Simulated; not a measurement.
**CH7BSn: trial inputs and their diagnosis**

Aim: try 4 inputs for CH7BSn as typed, read how each ends, and find what has to change.

Method: the settings change from run to run; program: unnamed code, Gaussian basis.

1 further run of the same task is left out (for a known fault of the program).

## 1. The molecule

The geometry comes from an earlier relaxation with PBE0-D4 in a triple-zeta def2 set; it is a stationary point, not always the lowest conformer. Sn takes a core potential in def2 sets; no spin-orbit term is included.

SMILES `B[CH2][SnH3]`, 10 atoms, charge 0, spin multiplicity 1.

Atoms are counted from 1 here; the program's logs count them from 0.

Bond lengths: B1–C2 1.513 Å, B1–H4 1.200 Å, B1–H5 1.200 Å, C2–Sn3 2.206 Å, C2–H6 1.089 Å, C2–H7 1.089 Å, Sn3–H8 1.704 Å, Sn3–H9 1.706 Å, Sn3–H10 1.704 Å. Angles: C2–B1–H4 120.5°, C2–B1–H5 120.5°, H4–B1–H5 118.8°, B1–C2–Sn3 94.2°, B1–C2–H6 119.2°, B1–C2–H7 119.2°, Sn3–C2–H6 103.3°, Sn3–C2–H7 103.4°, H6–C2–H7 112.3°, C2–Sn3–H8 107.1°, C2–Sn3–H9 112.6°, C2–Sn3–H10 107.2°, H8–Sn3–H9 109.4°, H8–Sn3–H10 111.1°, H9–Sn3–H10 109.4°.

Geometry (Å):

```xyz
10

B    -1.2250    0.5433   -0.6661
C     0.2640    0.4637   -0.9257
Sn    0.6961   -0.6244    0.9446
H    -1.9521   -0.3464   -1.0118
H    -1.6843    1.4489   -0.0269
H     0.8685    1.3657   -0.8368
H     0.6342   -0.2083   -1.6992
H     1.4194   -2.1042    0.5083
H    -0.7072   -0.9291    1.8652
H     1.7694    0.3397    1.8513
```

## 2. Attempt 1

in.yaml reads:

```yaml
crystal:
  periodic: [false, false, false]
  atoms:
    - {symbol: B, position_ang: [-1.224960, 0.543297, -0.666123]}
    - {symbol: C, position_ang: [0.263986, 0.463663, -0.925693]}
    - {symbol: Sn, position_ang: [0.696074, -0.624354, 0.944593]}
    - {symbol: H, position_ang: [-1.952070, -0.346358, -1.011802]}
    - {symbol: H, position_ang: [-1.684255, 1.448875, -0.026866]}
    - {symbol: H, position_ang: [0.868521, 1.365674, -0.836785]}
    - {symbol: H, position_ang: [0.634193, -0.208310, -1.699235]}
    - {symbol: H, position_ang: [1.419405, -2.104163, 0.508344]}
    - {symbol: H, position_ang: [-0.707156, -0.929105, 1.865242]}
    - {symbol: H, position_ang: [1.769364, 0.339681, 1.851325]}
basis:
  gaussian: {orbitals: def2-SVP, fitting: {mean_field: cc-pVTZ-jkfit}}
hamiltonian: {xc: {name: wB97M-V}}
scf: {lower_state_search: light}
output: {forces: true}
```

Command:

```bash
$ dft run in.yaml --threads 2 --pin off --events-out ev --progress --plain --max-ram 4352MiB
```

The program printed:

```text
Functional definition: wB97M-V
  name "wB97M-V"
  cite "Mardirossian & Head-Gordon, J. Chem. Phys. 144, 214110 (2016) doi:10.1063/1.4952647"
  cite "Becke, J. Chem. Phys. 107, 8554 (1997) doi:10.1063/1.475007"
  cite "Vydrov & Van Voorhis, J. Chem. Phys. 133, 244103 (2010) doi:10.1063/1.3521275"
  # Of w^i u^j: cxij and so on, Table III.
  parameter omega = 0.3/bohr
  parameter cx = 0.15
  parameter cx01 = 1.007
  parameter cx10 = 0.259
  parameter css00 = 0.443
  parameter css04 = -1.437
  parameter css10 = -4.535
  parameter css20 = -3.390
  parameter css43 = 4.278
  parameter cos00 = 1.000
  parameter cos10 = 1.358
  parameter cos20 = 2.924
  parameter cos21 = -8.812
  parameter cos60 = -1.390
  parameter cos61 = 9.142
  parameter b = 6.0
  parameter c = 0.01
  gx(w, u) = 1 - cx + cx01*u + cx10*w
  gss(w, u) = css00 + css04*u^4 + css10*w + css20*w^2 + css43*w^4*u^3
  gos(w, u) = cos00 + cos10*w + (cos20 + cos21*u)*w^2 + (cos60 + cos61*u)*w^6
  exchange = spin_sum(e_x_unif_sr(omega)*gx(b97_w, b97_u_x)) + cx*exact_x_sr(omega) + exact_x_lr(omega)
  correlation = spin_sum(e_c_pw_mod_same_spin*gss(b97_w, b97_u_same))
      + integral(e_c_pw_mod_opposite_spin*gos(b97_w_opposite, b97_u_opposite)) + vv10(b, c)
Error: <dir> the basis set cc-pVTZ-JKFIT has no functions for Sn
```

Wall time 0.1 s (2 threads of Arm Neoverse V1, shared host).

Diagnosis: Refused before any calculation. The fitting set named has no entry for an element of this molecule. Cure: leave the fitting key out, or name a set that covers all elements and suits the basis.

## 3. Attempt 2

in.yaml reads:

```yaml
crystal:
  periodic: [false, false, false]
  atoms:
    - {symbol: B, position_ang: [-1.224960, 0.543297, -0.666123]}
    - {symbol: C, position_ang: [0.263986, 0.463663, -0.925693]}
    - {symbol: Sn, position_ang: [0.696074, -0.624354, 0.944593]}
    - {symbol: H, position_ang: [-1.952070, -0.346358, -1.011802]}
    - {symbol: H, position_ang: [-1.684255, 1.448875, -0.026866]}
    - {symbol: H, position_ang: [0.868521, 1.365674, -0.836785]}
    - {symbol: H, position_ang: [0.634193, -0.208310, -1.699235]}
    - {symbol: H, position_ang: [1.419405, -2.104163, 0.508344]}
    - {symbol: H, position_ang: [-0.707156, -0.929105, 1.865242]}
    - {symbol: H, position_ang: [1.769364, 0.339681, 1.851325]}
basis:
  gaussian: {orbitals: def2-TZVP}
hamiltonian: {xc: {name: PBE1PBE}, dispersion: rvv10}
```

The command is unchanged.

The program printed:

```text
Error: YAML parse error: error: line 16 column 19: hamiltonian.xc: no functional is named "PBE1PBE"; the names, which are not case-sensitive, are SVWN5, SPW92, PBE, PBE0, PBEsol, revPBE, revPBE0, RPBE, rPW86-PBE, HSE06, wPBEh, LC-wPBE, HISS, HF, BLYP, B3LYP, B3LYP5, BHLYP, CAM-B3LYP, r2SCAN, r2SCANh, r2SCAN0, r2SCAN50, B97, wB97, wB97X, wB97X-V, B97M-V, wB97M-V, B2PLYP, B2GP-PLYP, PBE0-DH, PBE-QIDH
  --> <input>:16:19
   |
14 | basis:
15 |   gaussian: {orbitals: def2-TZVP}
16 | hamiltonian: {xc: {name: PBE1PBE}, dispersion: rvv10}
   |                   ^ hamiltonian.xc: no functional is named "PBE1PBE"; the names, which are not case-sensitive, are SVWN5, SPW92, PBE, PBE0, PBEsol, revPBE, revPBE0, RPBE, rPW86-PBE, HSE06, wPBEh, LC-wPBE, HISS, HF, BLYP, B3LYP, B3LYP5, BHLYP, CAM-B3LYP, r2SCAN, r2SCANh, r2SCAN0, r2SCAN50, B97, wB97, wB97X, wB97X-V, B97M-V, wB97M-V, B2PLYP, B2GP-PLYP, PBE0-DH, PBE-QIDH
```

Run time: 0.05 s. Hardware: 2 threads of Arm Neoverse V1, shared host.

**Diagnosis.** Refused before any calculation. The method's name isn't one that the program takes here. Cure: name a functional that the program knows.

## 4. Attempt 3

in.yaml reads:

```yaml
crystal:
  periodic: [false, false, false]
  atoms:
    - {symbol: B, position_ang: [-1.224960, 0.543297, -0.666123]}
    - {symbol: C, position_ang: [0.263986, 0.463663, -0.925693]}
    - {symbol: Sn, position_ang: [0.696074, -0.624354, 0.944593]}
    - {symbol: H, position_ang: [-1.952070, -0.346358, -1.011802]}
    - {symbol: Xx, position_ang: [-1.684255, 1.448875, -0.026866]}
    - {symbol: H, position_ang: [0.868521, 1.365674, -0.836785]}
    - {symbol: H, position_ang: [0.634193, -0.208310, -1.699235]}
    - {symbol: H, position_ang: [1.419405, -2.104163, 0.508344]}
    - {symbol: H, position_ang: [-0.707156, -0.929105, 1.865242]}
    - {symbol: H, position_ang: [1.769364, 0.339681, 1.851325]}
basis:
  gaussian: {orbitals: def2-SVPD}
magnetization: {spin_polarized: true, initial_magnetization: 0}
hamiltonian: {xc: {name: BHLYP}, dispersion: d3bjatm, pseudopotentials: {relativity: none}}
```

Same command.

The program printed:

```text
Error: YAML parse error: error: line 8 column 16: `Xx` is not an element symbol (H … Og, case-exact)
  --> <input>:8:16
   |
 6 |     - {symbol: Sn, position_ang: [0.696074, -0.624354, 0.944593]}
 7 |     - {symbol: H, position_ang: [-1.952070, -0.346358, -1.011802]}
 8 |     - {symbol: Xx, position_ang: [-1.684255, 1.448875, -0.026866]}
   |                ^ `Xx` is not an element symbol (H … Og, case-exact)
 9 |     - {symbol: H, position_ang: [0.868521, 1.365674, -0.836785]}
10 |     - {symbol: H, position_ang: [0.634193, -0.208310, -1.699235]}
   |
```

Run time: 0.05 s. Hardware: 2 threads of Arm Neoverse V1, shared host.

What is wrong: The program refused the input. An element symbol is wrong. Cure: correct the symbol.

## 5. Attempt 4

in.yaml reads:

```yaml
crystal:
  periodic: [false, false, false]
  atoms:
    - {symbol: B, position_ang: [-1.224960, 0.543297, -0.666123]}
    - {symbol: C, position_ang: [0.263986, 0.463663, -0.925693]}
    - {symbol: Sn, position_ang: [0.696074, -0.624354, 0.944593]}
    - {symbol: H, position_ang: [-1.952070, -0.346358, -1.011802]}
    - {symbol: H, position_ang: [-1.684255, 1.448875, -0.026866]}
    - {symbol: H, position_ang: [0.868521, 1.365674, -0.836785]}
    - {symbol: H, position_ang: [0.634193, -0.208310, -1.699235]}
    - {symbol: H, position_ang: [1.419405, -2.104163, 0.508344]}
    - {symbol: H, position_ang: [-0.707156, -0.929105, 1.865242]}
    - {symbol: H, position_ang: [1.769364, 0.339681, 1.851325]}
basis:
  gaussian: {orbitals: def2-TZVPP, point_charges: [{charge: 2.00, position_ang: [6.335, 0.797, -0.082]}]}
hamiltonian: {xc: {name: B3LYP-D3}}
scf: {lower_state_search: full}
output: {forces: true}
```

Same command.

The program printed:

```text
Error: YAML parse error: error: line 16 column 19: hamiltonian.xc: no functional is named "B3LYP-D3"; the names, which are not case-sensitive, are SVWN5, SPW92, PBE, PBE0, PBEsol, revPBE, revPBE0, RPBE, rPW86-PBE, HSE06, wPBEh, LC-wPBE, HISS, HF, BLYP, B3LYP, B3LYP5, BHLYP, CAM-B3LYP, r2SCAN, r2SCANh, r2SCAN0, r2SCAN50, B97, wB97, wB97X, wB97X-V, B97M-V, wB97M-V, B2PLYP, B2GP-PLYP, PBE0-DH, PBE-QIDH
  --> <input>:16:19
   |
14 | basis:
15 |   gaussian: {orbitals: def2-TZVPP, point_charges: [{charge: 2.00, position_ang: [6.…
16 | hamiltonian: {xc: {name: B3LYP-D3}}
   |                   ^ hamiltonian.xc: no functional is named "B3LYP-D3"; the names, which are not case-sensitive, are SVWN5, SPW92, PBE, PBE0, PBEsol, revPBE, revPBE0, RPBE, rPW86-PBE, HSE06, wPBEh, LC-wPBE, HISS, HF, BLYP, B3LYP, B3LYP5, BHLYP, CAM-B3LYP, r2SCAN, r2SCANh, r2SCAN0, r2SCAN50, B97, wB97, wB97X, wB97X-V, B97M-V, wB97M-V, B2PLYP, B2GP-PLYP, PBE0-DH, PBE-QIDH
17 | scf: {lower_state_search: full}
18 | output: {forces: true}
   |
```

It took 0.05 s on 2 threads of Arm Neoverse V1, shared host.

**Diagnosis.** Refused before any calculation. The method's name isn't one that the program takes here. 

## 6. How the tries ended

| attempt | level | ended | cause | time |
| --- | --- | --- | --- | --- |
| 1 | wB97M-V/def2-SVP | refused | the fitting set named has no entry for an element of this molecule | 0.1 s |
| 2 | PBE1PBE/def2-TZVP | refused | the method's name isn't one that the program takes here | 0.05 s |
| 3 | BHLYP/def2-SVPD | refused | an element symbol is wrong | 0.05 s |
| 4 | B3LYP-D3/def2-TZVPP | refused | the method's name isn't one that the program takes here | 0.05 s |

**Reading.** 4 refused. A refusal costs next to no computing time.
